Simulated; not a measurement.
# CH₈BNSSi: single points with varied inputs, part 2 of 2

Gaussian basis; the settings change from run to run. The steps go on from the part before.

### Step 8. B97M-V/aug-cc-pVTZ

Options: atoms shaken by 0.08 Å, the search for lower states set to off.

The input, in.yaml:

```yaml
crystal:
  periodic: [false, false, false]
  atoms:
    - {symbol: B, position_ang: [-0.979236, 1.212855, 1.564055]}
    - {symbol: C, position_ang: [-0.528516, 1.792490, 0.106481]}
    - {symbol: S, position_ang: [0.795743, 0.637447, 0.500194]}
    - {symbol: Si, position_ang: [0.163291, -1.287753, -0.404324]}
    - {symbol: N, position_ang: [1.467054, -1.799705, -1.469239]}
    - {symbol: H, position_ang: [-0.973739, 1.609408, 2.425109]}
    - {symbol: H, position_ang: [-1.491380, 0.169210, 1.369170]}
    - {symbol: H, position_ang: [-0.720718, 1.626914, -0.972530]}
    - {symbol: H, position_ang: [-0.306328, 2.773307, 0.165258]}
    - {symbol: H, position_ang: [-1.064513, -1.028359, -1.012264]}
    - {symbol: H, position_ang: [-0.086672, -2.106072, 0.925255]}
    - {symbol: H, position_ang: [1.411666, -1.301732, -2.207342]}
    - {symbol: H, position_ang: [2.084895, -2.417441, -1.253632]}
basis:
  gaussian: {orbitals: aug-cc-pVTZ}
hamiltonian: {xc: {name: B97M-V}}
scf: {lower_state_search: off}
output: {forces: true}
```

Started as:

```console
$ dft run in.yaml --threads 4 --pin off --events-out ev --progress --plain --max-ram 10444MiB
```

The log of the run:

```text
Functional definition: B97M-V
  name "B97M-V"
  cite "Mardirossian & Head-Gordon, J. Chem. Phys. 142, 074111 (2015) doi:10.1063/1.4907719"
  cite "Becke, J. Chem. Phys. 107, 8554 (1997) doi:10.1063/1.475007"
  cite "Vydrov & Van Voorhis, J. Chem. Phys. 133, 244103 (2010) doi:10.1063/1.3521275"
  # Of w^i u^j: cxij and so on, Table III.
  parameter cx00 = 1.000
  parameter cx01 = 1.308
  parameter cx02 = 1.901
  parameter cx10 = 0.416
  parameter cx11 = 3.070
  parameter css00 = 1.000
  parameter css02 = -1.855
  parameter css10 = -5.668
  parameter css32 = -20.497
  parameter css42 = -20.364
  parameter cos00 = 1.000
  parameter cos01 = 1.573
  parameter cos03 = -6.298
  parameter cos10 = 2.535
  parameter cos32 = -6.427
  parameter b = 6.0
  parameter c = 0.01
  gx(w, u) = cx00 + cx01*u + cx02*u^2 + (cx10 + cx11*u)*w
  gss(w, u) = css00 + css02*u^2 + css10*w + (css32*w^3 + css42*w^4)*u^2
  gos(w, u) = cos00 + cos01*u + cos03*u^3 + cos10*w + cos32*w^3*u^2
  exchange = spin_sum(e_x_unif_s*gx(b97_w, b97_u_x))
  correlation = spin_sum(e_c_pw_mod_same_spin*gss(b97_w, b97_u_same))
      + integral(e_c_pw_mod_opposite_spin*gos(b97_w_opposite, b97_u_opposite)) + vv10(b, c)
these checks for a lower state are left out or cut short: stability, starts, cluster_reference, orbital_swaps, neighbouring_geometries, increment
1820 factors; their error is unknown
mean field evaluation 1: about -22023.5697 eV, gradient 9.1e1 eV
mean field evaluation 2: about -21964.0963 eV, gradient 1.6e2 eV
mean field evaluation 4: about -22041.5438 eV, gradient 1.7e1 eV
mean field evaluation 8: about -22042.3025 eV, gradient 3.7e-1 eV
mean field evaluation 16: about -22042.2482 eV, gradient 1.2e-3 eV
mean field -22042.24824096 eV, -810.0376820827 hartree, gradient 5.1e-6 eV, S^2 0.000000; 0 other end points of the search recorded, 0 dependent functions left out
the calculation of the forces begins
reference -22042.24835074 eV, -810.0376861172 hartree; 28, 28 occupied and 394, 394 virtual orbitals, 1820 factors
Total energy: -22042.24835074 eV, -810.0376861172 hartree
Atom 0 at    -0.979236     1.212855     1.564055 Å, force    -0.299314    -5.657691   -12.386051 eV/Å
Atom 1 at    -0.528516     1.792490     0.106481 Å, force    -1.508576    -2.089953    -0.127838 eV/Å
Atom 2 at     0.795743     0.637447     0.500194 Å, force     1.238256     0.135214     0.746809 eV/Å
Atom 3 at     0.163291    -1.287753    -0.404324 Å, force     2.238777    -0.618401     2.453028 eV/Å
Atom 4 at     1.467054    -1.799705    -1.469239 Å, force    -6.680026     1.125994     6.092167 eV/Å
Atom 5 at    -0.973739     1.609408     2.425109 Å, force     0.653433     4.984996     9.554832 eV/Å
Atom 6 at    -1.491380     0.169210     1.369170 Å, force    -0.702163    -0.451172     0.451887 eV/Å
Atom 7 at    -0.720718     1.626914    -0.972530 Å, force    -1.098893    -0.292664     1.129310 eV/Å
Atom 8 at    -0.306328     2.773307     0.165258 Å, force     1.729729     3.086194     0.260103 eV/Å
Atom 9 at    -1.064513    -1.028359    -1.012264 Å, force    -1.426162     0.302812    -1.105835 eV/Å
Atom 10 at    -0.086672    -2.106072     0.925255 Å, force     0.467092     0.283708    -1.480247 eV/Å
Atom 11 at     1.411666    -1.301732    -2.207342 Å, force     0.742131     3.363614    -6.505015 eV/Å
Atom 12 at     2.084895    -2.417441    -1.253632 Å, force     4.645717    -4.172651     0.916848 eV/Å
Dipole moment:     0.259782    -0.251026    -0.573706 e Å
Checks for a lower state left out: stability, starts, cluster_reference, orbital_swaps, neighbouring_geometries, increment
```

Wall time 10 s (4 threads of Intel Xeon Platinum 8488C, shared host); peak memory 1 GiB.

Largest force 13.620 eV/Å, dipole 3.26 D.

### Step 9. B3LYP5/def2-TZVPD

This run has charge +1, multiplicity 2, restricted open-shell orbitals, atoms shaken by 0.15 Å, a point charge of 2.00 e beside it.

The input, in.yaml:

```yaml
crystal:
  periodic: [false, false, false]
  atoms:
    - {symbol: B, position_ang: [-0.905135, 1.130019, 1.383538]}
    - {symbol: C, position_ang: [-0.518884, 1.665415, 0.038137]}
    - {symbol: S, position_ang: [0.730998, 0.852266, 0.602223]}
    - {symbol: Si, position_ang: [0.423162, -1.388338, -0.248785]}
    - {symbol: N, position_ang: [1.389852, -1.956217, -1.214773]}
    - {symbol: H, position_ang: [-0.606496, 1.658448, 2.658901]}
    - {symbol: H, position_ang: [-1.828191, 0.230466, 1.101251]}
    - {symbol: H, position_ang: [-0.651959, 1.758247, -0.897414]}
    - {symbol: H, position_ang: [-0.593232, 2.729547, 0.009700]}
    - {symbol: H, position_ang: [-0.978995, -1.079098, -0.972729]}
    - {symbol: H, position_ang: [0.228042, -2.234530, 0.620528]}
    - {symbol: H, position_ang: [1.598228, -1.508481, -2.357875]}
    - {symbol: H, position_ang: [2.388971, -2.476378, -0.792109]}
basis:
  gaussian: {orbitals: def2-TZVPD, point_charges: [{charge: 2.00, position_ang: [6.985, 0.408, 0.576]}]}
total_charge: 1
magnetization: {spin_polarized: false, initial_magnetization: 1}
hamiltonian: {xc: {name: B3LYP5}}
```

Same command.

The log of the run:

```text
Functional definition: B3LYP5
  name "B3LYP5"
  cite "Stephens, Devlin, Chabalowski & Frisch, J. Phys. Chem. 98, 11623 (1994) doi:10.1021/j100096a001"
  cite "Becke, Phys. Rev. A 38, 3098 (1988) doi:10.1103/PhysRevA.38.3098"
  cite "Lee, Yang & Parr, Phys. Rev. B 37, 785 (1988) doi:10.1103/PhysRevB.37.785"
  cite "Vosko, Wilk & Nusair, Can. J. Phys. 58, 1200 (1980) doi:10.1139/p80-159"
  parameter a0 = 0.2
  parameter ax = 0.72
  parameter ac = 0.81
  exchange = (1 - a0 - ax)*slater_x + ax*b88_x + a0*exact_x
  correlation = (1 - ac)*vwn5_c + ac*lyp_c
1511 factors; their error is unknown
mean field evaluation 1: about -22000.7741 eV, gradient 1.1e2 eV
mean field evaluation 2: about -21926.7411 eV, gradient 1.7e2 eV
mean field evaluation 4: about -22021.9540 eV, gradient 3.5e1 eV
mean field evaluation 8: about -22025.9154 eV, gradient 6.8e-1 eV
mean field evaluation 16: about -22025.9309 eV, gradient 1.7e-3 eV
mean field evaluation 32: about -22025.8879 eV, gradient 3.3e0 eV
mean field -22025.93089311 eV, -809.4380306095 hartree, gradient 3.3e-5 eV, S^2 0.750000; 4 other end points of the search recorded, 0 dependent functions left out
reference -22025.93121420 eV, -809.4380424096 hartree; 28, 27 occupied and 244, 245 virtual orbitals, 1511 factors
Total energy: -22025.93121420 eV, -809.4380424096 hartree
```

Wall time 11 s (4 threads of Intel Xeon Platinum 8488C, shared host); peak memory 0.92 GiB.

### Step 10. HSE06/aug-cc-pVTZ

Options: coordinates scaled by 1.25, D3(BJ) with three-body dispersion.

The input, in.yaml:

```yaml
crystal:
  periodic: [false, false, false]
  atoms:
    - {symbol: B, position_ang: [-1.212061, 1.365909, 1.759722]}
    - {symbol: C, position_ang: [-0.724145, 2.277453, 0.115813]}
    - {symbol: S, position_ang: [1.092908, 0.954421, 0.679757]}
    - {symbol: Si, position_ang: [0.299983, -1.436962, -0.360251]}
    - {symbol: N, position_ang: [1.700798, -2.325017, -1.697756]}
    - {symbol: H, position_ang: [-1.021988, 2.034992, 3.082148]}
    - {symbol: H, position_ang: [-2.027405, 0.105791, 1.664158]}
    - {symbol: H, position_ang: [-1.235944, 1.911025, -1.087617]}
    - {symbol: H, position_ang: [-0.306753, 3.569944, 0.137841]}
    - {symbol: H, position_ang: [-1.270215, -1.042778, -1.255728]}
    - {symbol: H, position_ang: [0.107256, -2.606638, 1.056813]}
    - {symbol: H, position_ang: [1.983613, -1.808320, -2.809819]}
    - {symbol: H, position_ang: [2.639453, -3.043197, -1.266704]}
basis:
  gaussian: {orbitals: aug-cc-pVTZ}
hamiltonian: {xc: {name: HSE06}, dispersion: d3bjatm}
output: {forces: true}
```

Same command.

The log of the run:

```text
Functional definition: HSE06
  name "HSE06"
  cite "Heyd, Scuseria & Ernzerhof, J. Chem. Phys. 118, 8207 (2003) doi:10.1063/1.1564060"
  cite "Krukau, Vydrov, Izmaylov & Scuseria, J. Chem. Phys. 125, 224106 (2006) doi:10.1063/1.2404663"
  cite "Heyd & Scuseria, J. Chem. Phys. 120, 7274 (2004) doi:10.1063/1.1668634"
  cite "Ernzerhof & Perdew, J. Chem. Phys. 109, 3313 (1998) doi:10.1063/1.476928"
  cite "Perdew, Burke & Ernzerhof, Phys. Rev. Lett. 77, 3865 (1996) doi:10.1103/PhysRevLett.77.3865"
  parent pbe
  parameter a = 0.25
  parameter omega = 0.11/bohr
  # The whole range is PBE's own exchange, as in plane waves. The composition of these papers is wPBEh.
  exchange = pbe_x - a*pbe_x_sr(omega) + a*exact_x_sr(omega)
  correlation = pbe_c
1863 factors; their error is unknown
190 factors; integrals over basis functions are off by at most 1.9e-6 eV
mean field evaluation 1: about -22015.8467 eV, gradient 6.8e1 eV
mean field evaluation 2: about -21946.8624 eV, gradient 1.4e2 eV
mean field evaluation 4: about -22025.8106 eV, gradient 1.8e1 eV
mean field evaluation 8: about -22026.9127 eV, gradient 2.9e-1 eV
mean field evaluation 16: about -22026.9721 eV, gradient 4.2e-3 eV
mean field -22026.97211455 eV, -809.4762947918 hartree, gradient 2.0e-5 eV, S^2 0.000000; 0 other end points of the search recorded, 0 dependent functions left out
the calculation of the forces begins
reference -22026.97220864 eV, -809.4762982496 hartree; 28, 28 occupied and 394, 394 virtual orbitals, 1863 factors
Total energy: -22027.24070865 eV, -809.4861654430 hartree
Atom 0 at    -1.212061     1.365909     1.759722 Å, force     0.239509     0.472372    -0.920875 eV/Å
Atom 1 at    -0.724145     2.277453     0.115813 Å, force    -0.017582    -0.285851     0.475994 eV/Å
Atom 2 at     1.092908     0.954421     0.679757 Å, force    -3.360497    -0.677686    -1.241480 eV/Å
Atom 3 at     0.299983    -1.436962    -0.360251 Å, force     0.994325    -0.464642    -0.817514 eV/Å
Atom 4 at     1.700798    -2.325017    -1.697756 Å, force     1.489115     0.187083    -0.439547 eV/Å
Atom 5 at    -1.021988     2.034992     3.082148 Å, force    -0.323065    -1.571459    -3.307288 eV/Å
Atom 6 at    -2.027405     0.105791     1.664158 Å, force     2.033851     2.940193     0.078255 eV/Å
Atom 7 at    -1.235944     1.911025    -1.087617 Å, force     1.931562     1.100297     3.997942 eV/Å
Atom 8 at    -0.306753     3.569944     0.137841 Å, force    -1.149327    -4.453421    -0.105281 eV/Å
Atom 9 at    -1.270215    -1.042778    -1.255728 Å, force     2.666304    -0.721644     1.414316 eV/Å
Atom 10 at     0.107256    -2.606638     1.056813 Å, force     0.354172     1.935197    -2.439201 eV/Å
Atom 11 at     1.983613    -1.808320    -2.809819 Å, force    -1.005505    -1.925436     5.013996 eV/Å
Atom 12 at     2.639453    -3.043197    -1.266704 Å, force    -3.852862     3.464998    -1.709316 eV/Å
Dipole moment:     0.067312    -0.234849    -0.436918 e Å
```

It took 12 s on 4 threads of Intel Xeon Platinum 8488C, shared host; peak memory 2.2 GiB.

Largest force 5.464 eV/Å, dipole 2.40 D.

### Step 11. The runs in one table

```csv
level,charge,multiplicity,geometry,functions,energy (eV),time
PBE-QIDH/def2-mTZVP,0,1,relaxed,125,-22030.565,1.4 s
SVWN5/def2-SVP,1,2,relaxed,118,-21930.295,4.9 s
CAM-B3LYP/pcseg-2,-1,2,relaxed,270,-22047.509,14 s
PBE/aug-cc-pVTZ,0,1,"scaled, point charge",422,-22033.666,4.5 s
HSE06/6-31G*,0,1,shaken,99,-22029.719,1.2 s
RPBE/def2-SVP,0,1,shaken,118,-22038.998,1.5 s
B97M-V/aug-cc-pVTZ,0,1,shaken,422,-22042.248,10 s
B3LYP5/def2-TZVPD,1,2,"shaken, point charge",272,-22025.931,11 s
HSE06/aug-cc-pVTZ,0,1,scaled,422,-22027.241,12 s
```

### Step 12. Summary of results

What follows sums up all 2 parts.

| quantity | value |
| --- | --- |
| runs | 9 |
| quickest | HSE06/6-31G*, 1.2 s |
| slowest | CAM-B3LYP/pcseg-2, 14 s |

In words: The runs differ in state or geometry as well as level, so their energies can't be set against each other. Run time spans a factor of 11, from HSE06/6-31G* to CAM-B3LYP/pcseg-2. The jobs differ in tasks and options as well as level.
